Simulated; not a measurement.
# CH6NPSi: a spread of methods and bases, part 2 of 2

Gaussian basis; the settings change from run to run. Earlier steps stand in the parts before.

### Step 6. PBE/ANO-RCC-VTZP

Set apart from the defaults: D3(BJ) dispersion.

Input file in.yaml:

```yaml
crystal:
  periodic: [false, false, false]
  atoms:
    - {symbol: C, position_ang: [-1.234253, 0.480799, -0.753178]}
    - {symbol: Si, position_ang: [0.114211, -0.642961, -0.154690]}
    - {symbol: N, position_ang: [0.760135, -0.310964, 1.405256]}
    - {symbol: P, position_ang: [2.165148, -0.067917, 0.318777]}
    - {symbol: H, position_ang: [-2.200484, 0.165865, -0.349558]}
    - {symbol: H, position_ang: [-1.037764, 1.504347, -0.430343]}
    - {symbol: H, position_ang: [-1.299092, 0.461057, -1.843559]}
    - {symbol: H, position_ang: [-0.096219, -2.061662, -0.537452]}
    - {symbol: H, position_ang: [0.889166, -0.924280, 2.194023]}
    - {symbol: H, position_ang: [2.022251, 1.344417, 0.153523]}
basis:
  gaussian: {orbitals: ANO-RCC-VTZP}
hamiltonian: {xc: {name: PBE}, dispersion: d3bj}
output: {forces: true}
```

Launch:

```
$ dft run in.yaml --threads 2 --pin off --events-out ev --progress --plain --max-ram 4352MiB
```

Standard output, shortened:

```text
Functional definition: PBE
  name "PBE"
  cite "Perdew, Burke & Ernzerhof, Phys. Rev. Lett. 77, 3865 (1996) doi:10.1103/PhysRevLett.77.3865"
  parent pbe
[...]
1472 factors; their error is unknown
[...]
mean field -19821.74263033 eV, -728.4356060050 hartree, gradient 3.8e-5 eV, S^2 0.000000; 0 other end points of the search recorded, 0 dependent functions left out
[...]
reference -19821.74270021 eV, -728.4356085730 hartree; 24, 24 occupied and 188, 188 virtual orbitals, 1472 factors
Total energy: -19821.97515265 eV, -728.4441510425 hartree
Relativity: scalar
Atom 0 at    -1.234253     0.480799    -0.753178 Å, force    -0.042212     0.027379     0.010429 eV/Å
Atom 1 at     0.114211    -0.642961    -0.154690 Å, force    -0.231443    -0.163428    -0.415779 eV/Å
Atom 2 at     0.760135    -0.310964     1.405256 Å, force    -0.230342     0.275157     0.452260 eV/Å
Atom 3 at     2.165148    -0.067917     0.318777 Å, force     0.661021    -0.143773    -0.168429 eV/Å
Atom 4 at    -2.200484     0.165865    -0.349558 Å, force    -0.177810    -0.050641     0.068024 eV/Å
Atom 5 at    -1.037764     1.504347    -0.430343 Å, force     0.035837     0.184069     0.053542 eV/Å
Atom 6 at    -1.299092     0.461057    -1.843559 Å, force    -0.009240    -0.002375    -0.188726 eV/Å
Atom 7 at    -0.096219    -2.061662    -0.537452 Å, force    -0.012718    -0.160903    -0.042249 eV/Å
Atom 8 at     0.889166    -0.924280     2.194023 Å, force     0.050704    -0.213301     0.264749 eV/Å
Atom 9 at     2.022251     1.344417     0.153523 Å, force    -0.043796     0.247818    -0.033820 eV/Å
Dipole moment:    -0.340202    -0.036997    -0.052447 e Å
```

It took 15 s on 2 threads of Arm Neoverse N1, shared host.

Largest force 0.697 eV/Å, dipole 1.66 D.

### Step 7. B97M-V/def2-mTZVPP

Edit in.yaml of step 6 so:

```diff
@@ -14,4 +14,3 @@
 basis:
-  gaussian: {orbitals: ANO-RCC-VTZP}
-hamiltonian: {xc: {name: PBE}, dispersion: d3bj}
-output: {forces: true}
+  gaussian: {orbitals: def2-mTZVPP}
+hamiltonian: {xc: {name: B97M-V}}
```

Same command.

Standard output, shortened:

```text
Functional definition: B97M-V
  name "B97M-V"
  cite "Mardirossian & Head-Gordon, J. Chem. Phys. 142, 074111 (2015) doi:10.1063/1.4907719"
  cite "Becke, J. Chem. Phys. 107, 8554 (1997) doi:10.1063/1.475007"
  cite "Vydrov & Van Voorhis, J. Chem. Phys. 133, 244103 (2010) doi:10.1063/1.3521275"
  # Of w^i u^j: cxij and so on, Table III.
[...]
  gx(w, u) = cx00 + cx01*u + cx02*u^2 + (cx10 + cx11*u)*w
  gss(w, u) = css00 + css02*u^2 + css10*w + (css32*w^3 + css42*w^4)*u^2
  gos(w, u) = cos00 + cos01*u + cos03*u^3 + cos10*w + cos32*w^3*u^2
[...]
      + integral(e_c_pw_mod_opposite_spin*gos(b97_w_opposite, b97_u_opposite)) + vv10(b, c)
1177 factors; their error is unknown
[...]
mean field -19787.84774310 eV, -727.1899918742 hartree, gradient 4.8e-5 eV, S^2 0.000000; 0 other end points of the search recorded, 0 dependent functions left out
reference -19787.84779783 eV, -727.1899938854 hartree; 24, 24 occupied and 103, 103 virtual orbitals, 1177 factors
Total energy: -19787.84779783 eV, -727.1899938854 hartree
```

It took 14 s on 2 threads of Arm Neoverse N1, shared host.

### Step 8. PBE/def2-mTZVPP

Set apart from the defaults: charge +1, multiplicity 2, high accuracy.

Edit in.yaml of step 7 so:

```diff
@@ -15,2 +15,6 @@
   gaussian: {orbitals: def2-mTZVPP}
-hamiltonian: {xc: {name: B97M-V}}
+total_charge: 1
+magnetization: {spin_polarized: true, initial_magnetization: 1}
+hamiltonian: {xc: {name: PBE}}
+accuracy: high
+output: {forces: true}
```

Same command.

Standard output, shortened:

```text
Functional definition: PBE
  name "PBE"
  cite "Perdew, Burke & Ernzerhof, Phys. Rev. Lett. 77, 3865 (1996) doi:10.1103/PhysRevLett.77.3865"
  parent pbe
[...]
2640 factors; integrals over basis functions are off by at most 1.9e-8 eV
[...]
mean field -19771.94130752 eV, -726.6054411482 hartree, gradient 5.8e-8 eV, S^2 0.754336; 4 other end points of the search recorded, 0 dependent functions left out
[...]
reference -19771.94131130 eV, -726.6054412871 hartree; 24, 23 occupied and 103, 104 virtual orbitals, 2640 factors
Total energy: -19771.94131130 eV, -726.6054412871 hartree
Atom 0 at    -1.234253     0.480799    -0.753178 Å, force     0.309391     0.360549     0.053666 eV/Å
Atom 1 at     0.114211    -0.642961    -0.154690 Å, force    -2.726656    -0.385270    -1.923991 eV/Å
Atom 2 at     0.760135    -0.310964     1.405256 Å, force     0.848651    -0.001212     0.083070 eV/Å
Atom 3 at     2.165148    -0.067917     0.318777 Å, force     1.892759     0.315110     1.116928 eV/Å
Atom 4 at    -2.200484     0.165865    -0.349558 Å, force    -0.184883    -0.243334     0.200611 eV/Å
Atom 5 at    -1.037764     1.504347    -0.430343 Å, force    -0.027270     0.319857     0.028389 eV/Å
Atom 6 at    -1.299092     0.461057    -1.843559 Å, force     0.064462    -0.055307    -0.277201 eV/Å
Atom 7 at    -0.096219    -2.061662    -0.537452 Å, force     0.149924    -0.117511     0.257199 eV/Å
Atom 8 at     0.889166    -0.924280     2.194023 Å, force     0.066871    -0.422683     0.922151 eV/Å
Atom 9 at     2.022251     1.344417     0.153523 Å, force    -0.393250     0.229800    -0.460822 eV/Å
Dipole moment:    -0.056645    -0.010903     0.106068 e Å
```

It took 23 s on 2 threads of Arm Neoverse N1, shared host; peak memory 0.49 GiB.

Largest force 3.359 eV/Å, ⟨S²⟩ 0.754.

### Step 9. MP2/6-31G

This run has high accuracy.

Edit in.yaml of step 8 so:

```diff
@@ -14,6 +14,5 @@
 basis:
-  gaussian: {orbitals: def2-mTZVPP}
-total_charge: 1
-magnetization: {spin_polarized: true, initial_magnetization: 1}
-hamiltonian: {xc: {name: PBE}}
+  gaussian: {orbitals: 6-31G}
+hamiltonian: {xc: {name: HF}}
+correlation: {method: mp2}
 accuracy: high
```

The command is unchanged.

Standard output, shortened:

```text
Functional definition: HF
  name "HF"
  cite "Fock, Z. Phys. 61, 126 (1930) doi:10.1007/BF01340294"
  parent pbe
[...]
1467 factors; integrals over basis functions are off by at most 4.8e-9 eV
[...]
mean field -19735.98915977 eV, -725.2842240876 hartree, gradient 2.6e-8 eV, S^2 0.000000; 0 other end points of the search recorded, 0 dependent functions left out
12 core orbitals not correlated: weight in the atoms' cores, before any rotation towards them, 1.000 or more for the frozen orbitals, at most 0.000 for the correlated occupied ones
reference -19735.98915977 eV, -725.2842240876 hartree; 12, 12 occupied and 32, 32 virtual orbitals, 1467 factors
second order -8.54200913 eV of doubles, -0.00000000 eV of singles
[...]
Total energy: -19744.53116890 eV, -725.5981371330 hartree
Atom 0 at    -1.234253     0.480799    -0.753178 Å, force    -0.516582     0.414369    -0.319337 eV/Å
Atom 1 at     0.114211    -0.642961    -0.154690 Å, force    -2.005879    -1.160889    -1.830075 eV/Å
Atom 2 at     0.760135    -0.310964     1.405256 Å, force    -0.676977    -0.406744     2.979259 eV/Å
Atom 3 at     2.165148    -0.067917     0.318777 Å, force     3.586456     0.636372    -1.071557 eV/Å
Atom 4 at    -2.200484     0.165865    -0.349558 Å, force    -0.199704     0.004598     0.068887 eV/Å
Atom 5 at    -1.037764     1.504347    -0.430343 Å, force    -0.005474     0.212246     0.051295 eV/Å
Atom 6 at    -1.299092     0.461057    -1.843559 Å, force    -0.057173     0.050811    -0.211570 eV/Å
Atom 7 at    -0.096219    -2.061662    -0.537452 Å, force     0.005789    -0.385241    -0.101817 eV/Å
Atom 8 at     0.889166    -0.924280     2.194023 Å, force    -0.258443     0.096055     0.503605 eV/Å
Atom 9 at     2.022251     1.344417     0.153523 Å, force     0.127988     0.538424    -0.068690 eV/Å
Dipole moment:    -0.334864    -0.120238    -0.154967 e Å
```

Run time: 4.4 s. Hardware: 2 threads of Arm Neoverse N1, shared host.

Largest force 3.797 eV/Å, dipole 1.86 D.

### Step 10. B2GP-PLYP/def2-TZVPD

Options: charge +1, multiplicity 2.

Edit in.yaml of step 9 so:

```diff
@@ -14,6 +14,5 @@
 basis:
-  gaussian: {orbitals: 6-31G}
-hamiltonian: {xc: {name: HF}}
-correlation: {method: mp2}
-accuracy: high
-output: {forces: true}
+  gaussian: {orbitals: def2-TZVPD}
+total_charge: 1
+magnetization: {spin_polarized: true, initial_magnetization: 1}
+hamiltonian: {xc: {name: B2GP-PLYP}}
```

Launched as before.

Standard output, shortened:

```text
Functional definition: B2GP-PLYP
  name "B2GP-PLYP"
  cite "Karton, Tarnopolsky, Lamère, Schatz & Martin, J. Phys. Chem. A 112, 12868 (2008) doi:10.1021/jp801805p"
  cite "Becke, Phys. Rev. A 38, 3098 (1988) doi:10.1103/PhysRevA.38.3098"
  cite "Lee, Yang & Parr, Phys. Rev. B 37, 785 (1988) doi:10.1103/PhysRevB.37.785"
[...]
1448 factors; integrals over basis functions are off by at most 9.5e-4 eV
[...]
mean field -19765.20898174 eV, -726.3580327393 hartree, gradient 3.3e-6 eV, S^2 0.773163; 2 other end points of the search recorded, 0 dependent functions left out
12 core orbitals not correlated: weight in the atoms' cores, before any rotation towards them, 1.000 or more for the frozen orbitals, at most 0.000 for the correlated occupied ones
reference -19765.20910383 eV, -726.3580372258 hartree; 12, 11 occupied and 190, 191 virtual orbitals, 1448 factors
second order -18.97523876 eV of doubles, -0.00000000 eV of singles
Total energy: -19772.04018978 eV, -726.6090750043 hartree
```

It took 54 s on 2 threads of Arm Neoverse N1, shared host; peak memory 0.73 GiB.

⟨S²⟩ 0.773.

### Step 11. The runs in one table

| level | charge | multiplicity | geometry | functions | energy (eV) | time |
| --- | --- | --- | --- | --- | --- | --- |
| wB97X/def2-SVP | -1 | 2 | relaxed | 94 | -19780.502 | 1.8 min |
| revPBE0/aug-pcseg-2 | 0 | 1 | shaken | 330 | -19789.361 | 25 s |
| LC-wPBE/aug-cc-pVTZ | 0 | 3 | relaxed | 330 | -19781.556 | 89 s |
| revPBE0/pcseg-2 | 0 | 1 | relaxed | 212 | -19789.445 | 10 s |
| PBE/ANO-RCC-VTZP | 0 | 1 | relaxed | 212 | -19821.975 | 15 s |
| B97M-V/def2-mTZVPP | 0 | 1 | relaxed | 127 | -19787.848 | 14 s |
| PBE/def2-mTZVPP | 1 | 2 | relaxed | 127 | -19771.941 | 23 s |
| MP2/6-31G | 0 | 1 | relaxed | 56 | -19744.531 | 4.4 s |
| B2GP-PLYP/def2-TZVPD | 1 | 2 | relaxed | 214 | -19772.040 | 54 s |

### Step 12. Results

The summary covers parts 1 to 2.

```
                                         quantity                    value
                                             runs                        9
                                         quickest         MP2/6-31G, 4.4 s
                                          slowest  wB97X/def2-SVP, 1.8 min
spread of total energies, same state and geometry                  77.4 eV
                  dipole, same state and geometry           1.66 to 1.86 D
```

What this shows: wB97X/def2-SVP took 25 times as long as MP2/6-31G. The jobs differ in tasks and options as well as level. Total energies at one charge and spin differ by 77 eV between levels, so only differences within one level mean anything. Some of these runs are scalar-relativistic and others not, which shifts the totals of all-electron atoms past neon by eV; core potentials, where a basis has them, take the core out of the total altogether. At the PBE0-D4/def2-TZVP geometry and in the same state, runs without warnings or point charges leave forces up to 3.80 eV/Å (MP2/6-31G). At that geometry and state the dipole changes by 12 % between the lowest and highest value.
